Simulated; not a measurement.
**Al₂GaH (singlet): one geometry, many settings**

Aim: run Al₂GaH (singlet) at one geometry under a spread of methods and options, and see what each costs and gives.

Method: the settings change from run to run; program: unnamed code, Gaussian basis.

34 further runs of the same task are left out: 2 for a known fault of the program, 16 that didn't finish, 16 set aside as unsound or not needed. Runs told in other sessions of the task aren't counted.

## Step 1: The geometry

The geometry is a PBE0/def2-TZVP stationary point (not a proven minimum) of the parent state, kept for this charge and spin. No spin-orbit coupling is included. The filled d shell of Ga may be among the frozen orbitals whatever the setting's name suggests.

4 atoms, charge 0, spin multiplicity 1.

Atoms are counted from 1 here; the program's logs count them from 0.

Bond lengths: Al1–Al2 2.585 Å, Al1–H4 1.925 Å, Al2–Ga3 2.597 Å, Al2–H4 1.870 Å. Angles: Al2–Al1–H4 46.2°, Al1–Al2–Ga3 98.6°, Al1–Al2–H4 48.0°, Ga3–Al2–H4 50.7°, Al1–H4–Al2 85.9°.

## Step 2: BCCD on RHF/cc-pVDZ

in.yaml reads:

```yaml
crystal:
  periodic: [false, false, false]
  atoms:
    - {symbol: Al, position_ang: [0.000000, 0.651584, 2.580537]}
    - {symbol: Al, position_ang: [0.000000, -1.242085, 0.821113]}
    - {symbol: Ga, position_ang: [0.000000, 0.219542, -1.325862]}
    - {symbol: H, position_ang: [0.000000, 0.620606, 0.656125]}
basis:
  gaussian: {orbitals: cc-pVDZ}
magnetization: {spin_polarized: false}
correlation: {method: bccd, electrons: outside_noble_gas}
```

Launch:

```bash
> dft run in.yaml --threads 1 --pin off --events-out ev --progress --plain --max-ram 2393MiB
```

The log of the run, shortened:

```text
Functional definition: HF
  name "HF"
  cite "Fock, Z. Phys. 61, 126 (1930) doi:10.1007/BF01340294"
  parent pbe
[...]
730 factors; integrals over basis functions are off by at most 1.2e-3 eV
[...]
mean field -65512.40145079 eV, -2407.5363474158 hartree, gradient 9.4e-11 eV, S^2 0.000000; 7 other end points of the search recorded, 0 dependent functions left out; unrestricted orbitals would lower it
determinant -65512.40145079 eV, -2407.5363474158 hartree, with singles and doubles -65517.93415675 eV, -2407.7396706098 hartree
determinant -65512.03400955 eV, -2407.5228441992 hartree, with singles and doubles -65518.12079075 eV, -2407.7465292829 hartree
determinant -65512.40145079 eV, -2407.5363474158 hartree, with singles and doubles -65517.93534046 eV, -2407.7397141105 hartree
determinant -65512.03400955 eV, -2407.5228441992 hartree, with singles and doubles -65518.12073378 eV, -2407.7465271893 hartree
24 core orbitals not correlated: weight in the atoms' cores, before any rotation towards them, 1.000 or more for the frozen orbitals, at most 0.000 for the correlated occupied ones
reference -65512.03400955 eV, -2407.5228441993 hartree; 5, 5 occupied and 39, 39 virtual orbitals, 730 factors
second order -5.19979591 eV of doubles, -0.00000000 eV of singles
cycle   1  -6.04877119 eV  change    3.8e-2 eV  update   1.4e-2
[...]
cycle  11  -6.05385414 eV  change    1.9e-6 eV  update   6.3e-6
WARN: the results are in doubt because among natural orbitals full CI differs from the method by -0.117 eV
Total energy: -65518.08786369 eV, -2407.7453192356 hartree
In doubt: among natural orbitals full CI differs from the method by -0.117 eV
```

Run time: 9.5 s. Hardware: 1 thread of Arm Neoverse V1, shared host.

From the report: correlation -6.0539 eV; largest double amplitude 0.13. Mind the lines of doubt at the end of the log.

## Step 3: HF/STO-3G

Edit in.yaml of step 2 so:

```diff
@@ -8,4 +8,5 @@
 basis:
-  gaussian: {orbitals: cc-pVDZ}
-magnetization: {spin_polarized: false}
-correlation: {method: bccd, electrons: outside_noble_gas}
+  gaussian: {orbitals: STO-3G}
+magnetization: {spin_polarized: true, initial_magnetization: 0}
+hamiltonian: {xc: hf}
+output: {forces: true, orbitals: {seedname: orbitals}}
```

Same command.

The log of the run, shortened:

```text
Functional definition: HF
  name "HF"
  cite "Fock, Z. Phys. 61, 126 (1930) doi:10.1007/BF01340294"
  parent pbe
[...]
372 factors; integrals over basis functions are off by at most 9.8e-5 eV
[...]
mean field -64748.47117139 eV, -2379.4624274586 hartree, gradient 1.7e-10 eV, S^2 1.357152; 4 other end points of the search recorded, 0 dependent functions left out
[...]
reference -64748.47117139 eV, -2379.4624274586 hartree; 29, 29 occupied and 8, 8 virtual orbitals, 372 factors
Total energy: -64748.47117139 eV, -2379.4624274586 hartree
Atom 0 at     0.000000     0.651584     2.580537 Å, force     0.000000    -0.350866    -0.622703 eV/Å
Atom 1 at     0.000000    -1.242085     0.821113 Å, force    -0.000000     0.833149    -0.814573 eV/Å
Atom 2 at     0.000000     0.219542    -1.325862 Å, force     0.000000    -0.704103     1.596084 eV/Å
Atom 3 at     0.000000     0.620606     0.656125 Å, force    -0.000000     0.221820    -0.158808 eV/Å
Dipole moment:     0.000000    -0.423876     1.826838 e Å
```

It took 6 s on 1 thread of Arm Neoverse V1, shared host.

From the report: ⟨S²⟩ of the determinant 1.357 (pure singlet: 0.00). The determinant of HF (⟨S²⟩ 1.36) is far from a pure spin state, so its energy mixes those of several spin states; that is harmless only where they are near-degenerate.

## Step 4: CCSD(T) on RHF/cc-pVDZ

Edit in.yaml of step 3 so:

```diff
@@ -8,5 +8,5 @@
 basis:
-  gaussian: {orbitals: STO-3G}
-magnetization: {spin_polarized: true, initial_magnetization: 0}
-hamiltonian: {xc: hf}
-output: {forces: true, orbitals: {seedname: orbitals}}
+  gaussian: {orbitals: cc-pVDZ}
+magnetization: {spin_polarized: false}
+correlation: {method: ccsd_t, electrons: outside_noble_gas}
+accuracy: high
```

Same command.

The log of the run, shortened:

```text
Functional definition: HF
  name "HF"
  cite "Fock, Z. Phys. 61, 126 (1930) doi:10.1007/BF01340294"
  parent pbe
[...]
1464 factors; integrals over basis functions are off by at most 4.8e-9 eV
[...]
mean field -65512.40151130 eV, -2407.5363496397 hartree, gradient 8.1e-9 eV, S^2 0.000000; 7 other end points of the search recorded, 0 dependent functions left out; unrestricted orbitals would lower it
determinant -65512.40151130 eV, -2407.5363496397 hartree, with singles and doubles -65517.93424665 eV, -2407.7396739136 hartree
determinant -65512.03407893 eV, -2407.5228467491 hartree, with singles and doubles -65518.12087580 eV, -2407.7465324081 hartree
determinant -65512.40151130 eV, -2407.5363496397 hartree, with singles and doubles -65517.93542283 eV, -2407.7397171374 hartree
determinant -65512.03407893 eV, -2407.5228467491 hartree, with singles and doubles -65518.12081789 eV, -2407.7465302800 hartree
24 core orbitals not correlated: weight in the atoms' cores, before any rotation towards them, 1.000 or more for the frozen orbitals, at most 0.000 for the correlated occupied ones
reference -65512.03407893 eV, -2407.5228467491 hartree; 5, 5 occupied and 39, 39 virtual orbitals, 1464 factors
second order -5.19984579 eV of doubles, -0.00000000 eV of singles
cycle   1  -6.08674025 eV  change   -1.3e-6 eV  update   2.5e-6
[...]
cycle  16  -6.08674068 eV  change  -5.6e-11 eV  update  6.0e-10
perturbative correction -0.47221089 eV, -0.0173534300 hartree
Total energy: -65518.59303050 eV, -2407.7638837733 hartree
```

Run time: 16 s. Hardware: 1 thread of Arm Neoverse V1, shared host.

From the report: correlation -6.5590 eV; T1 0.031; largest double amplitude 0.13.

## Step 5: CCSD(T)/6-31G

Edit in.yaml of step 4 so:

```diff
@@ -8,5 +8,6 @@
 basis:
-  gaussian: {orbitals: cc-pVDZ}
+  gaussian: {orbitals: 6-31G, point_charges: [{charge: 1.00, position_ang: [4.572, 0.657, -0.351]}]}
 magnetization: {spin_polarized: false}
-correlation: {method: ccsd_t, electrons: outside_noble_gas}
-accuracy: high
+hamiltonian: {xc: {name: B3LYP}}
+correlation: {method: ccsd_t, electrons: valence, diis_vectors: 4}
+output: {forces: true}
```

Same command.

The log of the run, shortened:

```text
Functional definition: B3LYP
  name "B3LYP"
  cite "Stephens, Devlin, Chabalowski & Frisch, J. Phys. Chem. 98, 11623 (1994) doi:10.1021/j100096a001"
  cite "Becke, Phys. Rev. A 38, 3098 (1988) doi:10.1103/PhysRevA.38.3098"
  cite "Lee, Yang & Parr, Phys. Rev. B 37, 785 (1988) doi:10.1103/PhysRevB.37.785"
  cite "Vosko, Wilk & Nusair, Can. J. Phys. 58, 1200 (1980) doi:10.1139/p80-159"
[...]
558 factors; integrals over basis functions are off by at most 1.9e-4 eV
[...]
mean field -65577.84482658 eV, -2409.9413471171 hartree, gradient 2.0e-6 eV, S^2 0.000000; 4 other end points of the search recorded, 0 dependent functions left out; unrestricted orbitals would lower it
[...]
unrestricted determinant -65503.74256469 eV, -2407.2181392209 hartree, S^2 1.1717
19 core orbitals not correlated: weight in the atoms' cores, before any rotation towards them, 1.000 or more for the frozen orbitals, at most 0.000 for the correlated occupied ones
reference -65502.47937929 eV, -2407.1717180137 hartree; 10, 10 occupied and 28, 28 virtual orbitals, 558 factors
second order -8.56726551 eV of doubles, -0.33875847 eV of singles
cycle   1  -8.36297160 eV  change    5.3e-1 eV  update   1.3e-1
[...]
cycle  28  -8.85252625 eV  change    2.1e-8 eV  update   2.0e-7
perturbative correction -0.37676248 eV, -0.0138457659 hartree
[...]
Total energy: -65511.70866803 eV, -2407.5108881190 hartree
Atom 0 at     0.000000     0.651584     2.580537 Å, force    -0.009434     0.310393     0.175477 eV/Å
Atom 1 at     0.000000    -1.242085     0.821113 Å, force     0.233246    -0.717977    -0.136569 eV/Å
Atom 2 at     0.000000     0.219542    -1.325862 Å, force     0.102736     0.176248     0.059773 eV/Å
Atom 3 at     0.000000     0.620606     0.656125 Å, force    -0.040155     0.337720    -0.121678 eV/Å
Dipole moment:    -0.564125     0.192966     0.252601 e Å
```

Run time: 12 s. Hardware: 1 thread of Arm Neoverse V1, shared host.

From the report: correlation -9.2293 eV; T1 0.015; largest double amplitude 0.13. The orbitals are Kohn-Sham ones, so correlation energy and T1 don't compare with those on Hartree-Fock orbitals.

## Step 6: BCCD(T)/cc-pVDZ

in.yaml reads:

```yaml
crystal:
  periodic: [false, false, false]
  atoms:
    - {symbol: Al, position_ang: [0.000000, 0.651584, 2.580537]}
    - {symbol: Al, position_ang: [0.000000, -1.242085, 0.821113]}
    - {symbol: Ga, position_ang: [0.000000, 0.219542, -1.325862]}
    - {symbol: H, position_ang: [0.000000, 0.620606, 0.656125]}
basis:
  gaussian: {orbitals: cc-pVDZ}
magnetization: {spin_polarized: true, initial_magnetization: 0}
hamiltonian: {xc: {name: PBE}}
correlation: {method: bccd_t, electrons: outside_noble_gas}
```

Same command.

The log of the run, shortened:

```text
Functional definition: PBE
  name "PBE"
  cite "Perdew, Burke & Ernzerhof, Phys. Rev. Lett. 77, 3865 (1996) doi:10.1103/PhysRevLett.77.3865"
  parent pbe
[...]
730 factors; integrals over basis functions are off by at most 1.2e-3 eV
[...]
mean field -65570.15048841 eV, -2409.6585854046 hartree, gradient 1.0e-6 eV, S^2 0.962857; 19 other end points of the search recorded, 0 dependent functions left out
24 core orbitals not correlated: weight in the atoms' cores, before any rotation towards them, 0.999 or more for the frozen orbitals, at most 0.000 for the correlated occupied ones
reference -65512.02207959 eV, -2407.5224057817 hartree; 5, 5 occupied and 39, 39 virtual orbitals, 730 factors
second order -4.80092456 eV of doubles, -0.35847730 eV of singles
cycle   1  -5.53389418 eV  change   -3.8e-1 eV  update   1.1e-1
[...]
cycle  18  -5.87904091 eV  change   -5.0e-6 eV  update   8.3e-6
perturbative correction -0.34305407 eV, -0.0126070047 hartree
WARN: the results are in doubt because among natural orbitals full CI differs from the method by +0.200 eV
Total energy: -65518.24417458 eV, -2407.7510635549 hartree
In doubt: among natural orbitals full CI differs from the method by +0.200 eV
```

Run time: 59 s. Hardware: 1 thread of Arm Neoverse V1, shared host.

From the report: ⟨S²⟩ of the determinant 0.963 (pure singlet: 0.00); correlation -6.2221 eV; largest double amplitude 0.08. The determinant of BCCD(T) (⟨S²⟩ 0.96) is far from a pure spin state, so its energy mixes those of several spin states; that is harmless only where they are near-degenerate. The program marks this result as in doubt; its last lines say why.

## Step 7: HF/6-31G*

Edit in.yaml of step 6 so:

```diff
@@ -8,5 +8,5 @@
 basis:
-  gaussian: {orbitals: cc-pVDZ}
+  gaussian: {orbitals: "6-31G*"}
 magnetization: {spin_polarized: true, initial_magnetization: 0}
-hamiltonian: {xc: {name: PBE}}
-correlation: {method: bccd_t, electrons: outside_noble_gas}
+hamiltonian: {xc: hf}
+output: {orbitals: {seedname: orbitals}}
```

Same command.

The log of the run, shortened:

```text
Functional definition: HF
  name "HF"
  cite "Fock, Z. Phys. 61, 126 (1930) doi:10.1007/BF01340294"
  parent pbe
[...]
673 factors; integrals over basis functions are off by at most 7.4e-4 eV
[...]
mean field -65505.59182238 eV, -2407.2860981874 hartree, gradient 9.0e-6 eV, S^2 1.257283; 12 other end points of the search recorded, 0 dependent functions left out
reference -65505.59182238 eV, -2407.2860981874 hartree; 29, 29 occupied and 46, 46 virtual orbitals, 673 factors
Total energy: -65505.59182238 eV, -2407.2860981874 hartree
```

Run time: 24 s. Hardware: 1 thread of Arm Neoverse V1, shared host.

From the report: ⟨S²⟩ of the determinant 1.257 (pure singlet: 0.00). The determinant of HF (⟨S²⟩ 1.26) is far from a pure spin state, so its energy mixes those of several spin states; that is harmless only where they are near-degenerate.

## Step 8: BCCD(T) on UHF/cc-pVDZ

Edit in.yaml of step 7 so:

```diff
@@ -8,5 +8,4 @@
 basis:
-  gaussian: {orbitals: "6-31G*"}
+  gaussian: {orbitals: cc-pVDZ}
 magnetization: {spin_polarized: true, initial_magnetization: 0}
-hamiltonian: {xc: hf}
-output: {orbitals: {seedname: orbitals}}
+correlation: {method: bccd_t, electrons: outside_noble_gas, diis_vectors: 4}
```

The command is unchanged.

The log of the run, shortened:

```text
Functional definition: HF
  name "HF"
  cite "Fock, Z. Phys. 61, 126 (1930) doi:10.1007/BF01340294"
  parent pbe
[...]
730 factors; integrals over basis functions are off by at most 1.2e-3 eV
[...]
mean field -65513.22169410 eV, -2407.5664908014 hartree, gradient 1.2e-8 eV, S^2 1.301621; 32 other end points of the search recorded, 0 dependent functions left out
determinant -65513.22169410 eV, -2407.5664908014 hartree, with singles and doubles -65518.38399710 eV, -2407.7562019378 hartree
determinant -65513.20454594 eV, -2407.5658606182 hartree, with singles and doubles -65518.41637709 eV, -2407.7573918803 hartree
determinant -65512.37054396 eV, -2407.5352116109 hartree, with singles and doubles -65518.00386470 eV, -2407.7422323295 hartree
determinant -65511.32276218 eV, -2407.4967063407 hartree, with singles and doubles -65516.71077968 eV, -2407.6947123316 hartree
[...]
determinant -65513.20454594 eV, -2407.5658606182 hartree, with singles and doubles -65518.41753796 eV, -2407.7574345416 hartree
determinant -65512.37054396 eV, -2407.5352116109 hartree, with singles and doubles -65518.05195333 eV, -2407.7439995543 hartree
24 core orbitals not correlated: weight in the atoms' cores, before any rotation towards them, 1.000 or more for the frozen orbitals, at most 0.000 for the correlated occupied ones
reference -65513.20454594 eV, -2407.5658606182 hartree; 5, 5 occupied and 39, 39 virtual orbitals, 730 factors
second order -3.98450571 eV of doubles, -0.00000000 eV of singles
cycle   1  -5.20535690 eV  change    7.6e-3 eV  update   1.7e-2
[...]
cycle  14  -5.19549590 eV  change   -2.1e-6 eV  update   7.8e-6
perturbative correction -0.32361475 eV, -0.0118926228 hartree
WARN: the results are in doubt because among natural orbitals full CI differs from the method by +0.224 eV
Total energy: -65518.72365659 eV, -2407.7686841936 hartree
In doubt: among natural orbitals full CI differs from the method by +0.224 eV
```

Wall time 2 min (1 thread of Arm Neoverse V1, shared host).

From the report: ⟨S²⟩ of the determinant 1.221 (pure singlet: 0.00); correlation -5.5191 eV; largest double amplitude 0.07. The determinant of BCCD(T) (⟨S²⟩ 1.22) is far from a pure spin state, so its energy mixes those of several spin states; that is harmless only where they are near-degenerate. Mind the lines of doubt at the end of the log.

## Step 9: The runs in one table

 † marks a result that the program doubts.

| level | correlated | functions | energy (eV) | time |
| --- | --- | --- | --- | --- |
| BCCD on RHF/cc-pVDZ † | outside noble gas | 68 | -65518.0879 | 9.5 s |
| HF/STO-3G |  | 37 | -64748.4712 | 6 s |
| CCSD(T) on RHF/cc-pVDZ | outside noble gas | 68 | -65518.5930 | 16 s |
| CCSD(T)/6-31G (beside a point charge, on B3LYP orbitals) | valence | 57 | -65511.7087 | 12 s |
| BCCD(T)/cc-pVDZ (on PBE orbitals) † | outside noble gas | 68 | -65518.2442 | 59 s |
| HF/6-31G* |  | 75 | -65505.5918 | 24 s |
| BCCD(T) on UHF/cc-pVDZ † | outside noble gas | 68 | -65518.7237 | 2 min |

## Step 10: Outcome

```
quantity                            value
    runs                                7
quickest                   HF/STO-3G, 6 s
 slowest  BCCD(T) on UHF/cc-pVDZ †, 2 min
```

**Reading.** Total energies in different bases, with other cores or another treatment of relativity can't be set against each other. «valence» and «outside noble gas» are the program's key words; the logs give how many orbitals each freezes, and for Ga to Kr the 3d shell needn't follow the word's plain sense. BCCD(T) on UHF/cc-pVDZ † took 20 times as long as HF/STO-3G; the jobs differ in more than the method.
